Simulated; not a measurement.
# Cs3Ba3N: from a guess to a relaxed structure, part 3 of 3

Aim: relax a trial structure of Cs3Ba3N and see where it ends.

DFT PBE, scalar-relativistic, plane waves, PAW. The steps go on from the part before.

### Step 5. Variant: occupations.width 0.025

Contents of input.yaml:

```yaml
crystal:
  lattice:
    - [7.0370785324, 0.0, 0.0]
    - [0.0, 7.0370785324, 0.0]
    - [0.0, 0.0, 7.0370785324]
  atoms:
    - { symbol: Cs, position: [0.0, 0.5, 0.0] }
    - { symbol: Cs, position: [0.5, 0.0, 0.0] }
    - { symbol: Cs, position: [0.0, 0.0, 0.5] }
    - { symbol: Ba, position: [0.0, 0.5, 0.5] }
    - { symbol: Ba, position: [0.5, 0.5, 0.0] }
    - { symbol: Ba, position: [0.5, 0.0, 0.5] }
    - { symbol: "N", position: [0.5, 0.5, 0.5] }
basis:
  ecutwfc: 420
kpoints:
  mp_grid: { grid: [6, 6, 6] }
hamiltonian:
  xc: pbe
scf:
  occupations: { method: gaussian, width: 0.025 }
output:
  forces: true
  eigenvalues: true
  stress: true
```

Command:

```console
$ dft run input.yaml --threads 1 --pin off --max-ram 2048MiB --backend cpu --events-out ev --progress --plain --runs-dir out
```

The log of the run, shortened:

```text
Warning: RAYON_NUM_THREADS=1 ignored (pool sized by the plan → 1); use --threads N
[...]
Pseudopotentials: kind: paw
Pseudopotential: Cs, paw, valence charge 9, recommended cutoff 420 eV (normal), Cs.paw
Pseudopotential: Ba, paw, valence charge 10, recommended cutoff 420 eV (normal), Ba.paw
Pseudopotential: N, paw, valence charge 5, recommended cutoff 420 eV (normal), N.paw
Functional definition: PBE
[...]
Crystal: 7 atoms, lattice volume = 348.479 Å³
[...]
  atom   4  Ba     0.00000000     0.00000000    -0.00000000
  atom   5  Ba     0.00000000     0.00000000    -0.00000000
  atom   6  Ba     0.00000000    -0.00000000     0.00000000
  atom   7  N      0.00000000     0.00000000     0.00000000
[...]
--- Stress (GPa, compression-positive) ---
        0.040428      -0.000000       0.000000
       -0.000000       0.040428       0.000000
        0.000000       0.000000       0.040428
  P = ⅓ Tr σ = 0.0404 GPa (0.404 kbar)
--- Band table (eV; the first three rows and the last of 20) ---
[...]
```

It took 19 s on 1 thread of Arm Neoverse V2, shared host; peak memory 0.6 GiB.

```tsv
run	ending	energy change	pressure (GPa)	gap (eV)	force (eV/Å)	cycles	time
step 4	converged	0	0.0	0.00	0.00	-	2.8 min
variant	converged	-0.2 meV/atom (σ→0)	0.0	0.00	0.00	8	19 s
```

Changing the smearing hardly moves the energy: -0.2 meV/atom.

### Step 6. Relaxation repeated from the relaxed cell

Contents of input.yaml:

```yaml
crystal:
  lattice:
    - [7.0370785324, 0.0, 0.0]
    - [0.0, 7.0370785324, 0.0]
    - [0.0, 0.0, 7.0370785324]
  atoms:
    - { symbol: Cs, position: [0.0, 0.5, 0.0] }
    - { symbol: Cs, position: [0.5, 0.0, 0.0] }
    - { symbol: Cs, position: [0.0, 0.0, 0.5] }
    - { symbol: Ba, position: [0.0, 0.5, 0.5] }
    - { symbol: Ba, position: [0.5, 0.5, 0.0] }
    - { symbol: Ba, position: [0.5, 0.0, 0.5] }
    - { symbol: "N", position: [0.5, 0.5, 0.5] }
basis:
  ecutwfc: 420
kpoints:
  mp_grid: { grid: [6, 6, 6] }
hamiltonian:
  xc: pbe
scf:
  occupations: { method: gaussian, width: 0.1 }
output:
  forces: true
  stress: true
  eigenvalues: true
  write_density: true
  write_potential: true
  elf: true
  volumetric_format: npy
relax:
  adjacent_minimum: "off"
  f_tol: 0.01
  max_steps: 80
  cell: { stress_tol: 0.05 }
```

Command:

```console
$ dft run input.yaml --threads 1 --pin off --max-ram 2048MiB --backend cpu --events-out ev --progress --plain --runs-dir out
```

The log of the run, shortened:

```text
Warning: RAYON_NUM_THREADS=1 ignored (pool sized by the plan → 1); use --threads N
[...]
[... 5 set-up lines as earlier in the session ...]
[...]
Crystal: 7 atoms, lattice volume = 348.479 Å³
[...]
  cell:  # Å, volume = 348.4795 Å³
    - [7.0370785324, 0.0, 0.0]
    - [0.0, 7.0370785324, 0.0]
    - [0.0, 0.0, 7.0370785324]
  atoms:
    - { symbol: Cs, position: [0.0, 0.5, 0.0] }
    - { symbol: Cs, position: [0.5, 0.0, 0.0] }
    - { symbol: Cs, position: [0.0, 0.0, 0.5] }
    - { symbol: Ba, position: [0.0, 0.5, 0.5] }
    - { symbol: Ba, position: [0.5, 0.5, 0.0] }
    - { symbol: Ba, position: [0.5, 0.0, 0.5] }
    - { symbol: N, position: [0.5, 0.5, 0.5] }
```

It took 48 s on 1 thread of Arm Neoverse V2, shared host; peak memory 0.64 GiB.

Relaxation path:

```csv
step,energy from step 1 (eV/cell),largest force component (eV/Å),pressure (GPa),volume (Å³)
1,0.0000,0.0000,0.01,348.48
2,0.0000,0.0000,0.01,348.48
```

Step 1 is the start. Step 2 repeats the geometry before it on a plane-wave basis chosen anew for that cell, so its energy need not be comparable with the rows above.

|  | before | after | change |
| --- | --- | --- | --- |
| a (Å) | 7.037 | 7.037 | 0.0 % |
| b (Å) | 7.037 | 7.037 | 0.0 % |
| c (Å) | 7.037 | 7.037 | 0.0 % |
| volume (Å³/atom) | 49.78 | 49.78 | 0.0 % |
| shortest distance (Å) | 3.519 | 3.519 | 0.0 % |
| space group (0.01 Å) | Pm-3m | Pm-3m | same |

The run keeps the 48 symmetry operations of the start, so it could not have lowered the symmetry.

Density in a lattice plane of the grid's cell (edges 7.04 and 7.04 Å, at 0.500 of the third edge), which holds Cs and Ba and N.

Values in e/Å³, 12 rows by 12 columns:
```
 1.07  1.04  0.26  0.06  0.23  1.19  1.35  1.19  0.23  0.06  0.26  1.04
 0.43  0.26  0.08  0.04  0.06  0.22  0.39  0.22  0.06  0.04  0.08  0.26
 0.08  0.06  0.04  0.03  0.03  0.05  0.06  0.05  0.03  0.03  0.04  0.06
 0.41  0.23  0.06  0.03  0.05  0.11  0.17  0.11  0.05  0.03  0.06  0.23
 1.34  1.19  0.22  0.05  0.11  0.57  1.52  0.57  0.11  0.05  0.22  1.19
 0.19  1.35  0.39  0.06  0.17  1.52  3.46  1.52  0.17  0.06  0.39  1.35
 1.34  1.19  0.22  0.05  0.11  0.57  1.52  0.57  0.11  0.05  0.22  1.19
 0.41  0.23  0.06  0.03  0.05  0.11  0.17  0.11  0.05  0.03  0.06  0.23
 0.08  0.06  0.04  0.03  0.03  0.05  0.06  0.05  0.03  0.03  0.04  0.06
 0.43  0.26  0.08  0.04  0.06  0.22  0.39  0.22  0.06  0.04  0.08  0.26
 1.07  1.04  0.26  0.06  0.23  1.19  1.35  1.19  0.23  0.06  0.26  1.04
-0.05  1.07  0.43  0.08  0.41  1.34  0.19  1.34  0.41  0.08  0.43  1.07
```
Columns run along the first of these edges and rows up along the second, over one cell in 12 and 12 even steps from the bottom left corner. Atoms in the plane (fractional): Cs at (0.00, 0.00), Ba at (0.00, 0.50), Ba at (0.50, 0.00), N at (0.50, 0.50).

ELF in the same plane.

Values, 12 rows by 12 columns:
```
0.66 0.87 0.65 0.04 0.47 0.87 0.70 0.87 0.47 0.04 0.65 0.87
0.79 0.65 0.19 0.05 0.09 0.49 0.71 0.49 0.09 0.05 0.19 0.65
0.04 0.04 0.05 0.11 0.10 0.06 0.06 0.06 0.10 0.11 0.05 0.04
0.67 0.47 0.09 0.10 0.29 0.47 0.57 0.47 0.29 0.10 0.09 0.47
0.66 0.87 0.49 0.06 0.47 0.81 0.82 0.81 0.47 0.06 0.49 0.87
0.04 0.70 0.71 0.06 0.57 0.82 0.05 0.82 0.57 0.06 0.71 0.70
0.66 0.87 0.49 0.06 0.47 0.81 0.82 0.81 0.47 0.06 0.49 0.87
0.67 0.47 0.09 0.10 0.29 0.47 0.57 0.47 0.29 0.10 0.09 0.47
0.04 0.04 0.05 0.11 0.10 0.06 0.06 0.06 0.10 0.11 0.05 0.04
0.79 0.65 0.19 0.05 0.09 0.49 0.71 0.49 0.09 0.05 0.19 0.65
0.66 0.87 0.65 0.04 0.47 0.87 0.70 0.87 0.47 0.04 0.65 0.87
0.04 0.66 0.79 0.04 0.67 0.66 0.04 0.66 0.67 0.04 0.79 0.66
```
Columns run along the first of these edges and rows up along the second, over one cell in 12 and 12 even steps from the bottom left corner. Atoms in the plane (fractional): Cs at (0.00, 0.00), Ba at (0.00, 0.50), Ba at (0.50, 0.00), N at (0.50, 0.50).

Both are smooth fields of the valence electrons: close to the nuclei they are not physical.

The highest ELF values outside the cores: 0.83 in the shell around N, 0.7 Å from N; 0.62 between the atoms, 3.0 Å from Cs.

### Step 7. Variant: mp_grid.grid [5, 5, 5], preconditioner kerker

Changes to input.yaml since step 6:

```diff
@@ -16,3 +16,3 @@
 kpoints:
-  mp_grid: { grid: [6, 6, 6] }
+  mp_grid: { grid: [5, 5, 5] }
 hamiltonian:
@@ -21,14 +21,6 @@
   occupations: { method: gaussian, width: 0.1 }
+  mixing: { preconditioner: kerker }
 output:
   forces: true
+  eigenvalues: true
   stress: true
-  eigenvalues: true
-  write_density: true
-  write_potential: true
-  elf: true
-  volumetric_format: npy
-relax:
-  adjacent_minimum: "off"
-  f_tol: 0.01
-  max_steps: 80
-  cell: { stress_tol: 0.05 }
```

Command:

```console
$ dft run input.yaml --threads 1 --pin off --max-ram 2048MiB --backend cpu --events-out ev --progress --plain --runs-dir out
```

The log of the run, shortened:

```text
Warning: RAYON_NUM_THREADS=1 ignored (pool sized by the plan → 1); use --threads N
[...]
[... 5 set-up lines as earlier in the session ...]
[...]
Crystal: 7 atoms, lattice volume = 348.479 Å³
[...]
  atom   4  Ba     0.00000000    -0.00000000     0.00000000
  atom   5  Ba     0.00000000    -0.00000000     0.00000000
  atom   6  Ba     0.00000000    -0.00000000     0.00000000
  atom   7  N      0.00000000    -0.00000000    -0.00000000
[...]
--- Stress (GPa, compression-positive) ---
        0.072510       0.000000       0.000000
        0.000000       0.072510       0.000000
        0.000000       0.000000       0.072510
  P = ⅓ Tr σ = 0.0725 GPa (0.725 kbar)
--- Band table (eV; the first three rows and the last of 10) ---
[...]
```

It took 11 s on 1 thread of Arm Neoverse V2, shared host; peak memory 0.53 GiB.

```tsv
run	ending	energy change	pressure (GPa)	gap (eV)	force (eV/Å)	cycles	time
step 6	converged	0	0.0	0.00	0.00	-	48 s
variant	converged	+0.8 meV/atom	0.1	0.00	0.00	9	11 s
```

Changing the k-point mesh and mixing moves the energy by +0.8 meV/atom. The energy is not variational in the mesh, so the sign tells nothing.

### Step 8. Results

This closing draws on all 3 parts. Changes of volume or cell count from the first structure of part 1.

| quantity | value |
| --- | --- |
| symmetry at the end (tolerance 0.05 Å) | space group Pm-3m (No. 221) |
| conventional cell | a = 7.037 Å, b = 7.037 Å, c = 7.037 Å, α = 90.00°, β = 90.00°, γ = 90.00° |
| volume | 49.78 Å³/atom |
| energy over the elements (uncorrected; H, N, O, F and Cl as molecules) | +0.98 eV/atom |
| gap on the mesh | none (metal) |

What this shows: The space group Pm-3m (No. 221) is kept, and the volume per atom grows by 18.9 % from the first guess. The formation energy is positive, so the separate elements lie lower. No finished test with a distortion of lower symmetry is shown, so the end may be a saddle point. A spin-polarised run here lost its starting moments, which speaks against magnetism, though one start doesn't rule it out. Other magnetic orders were not searched.
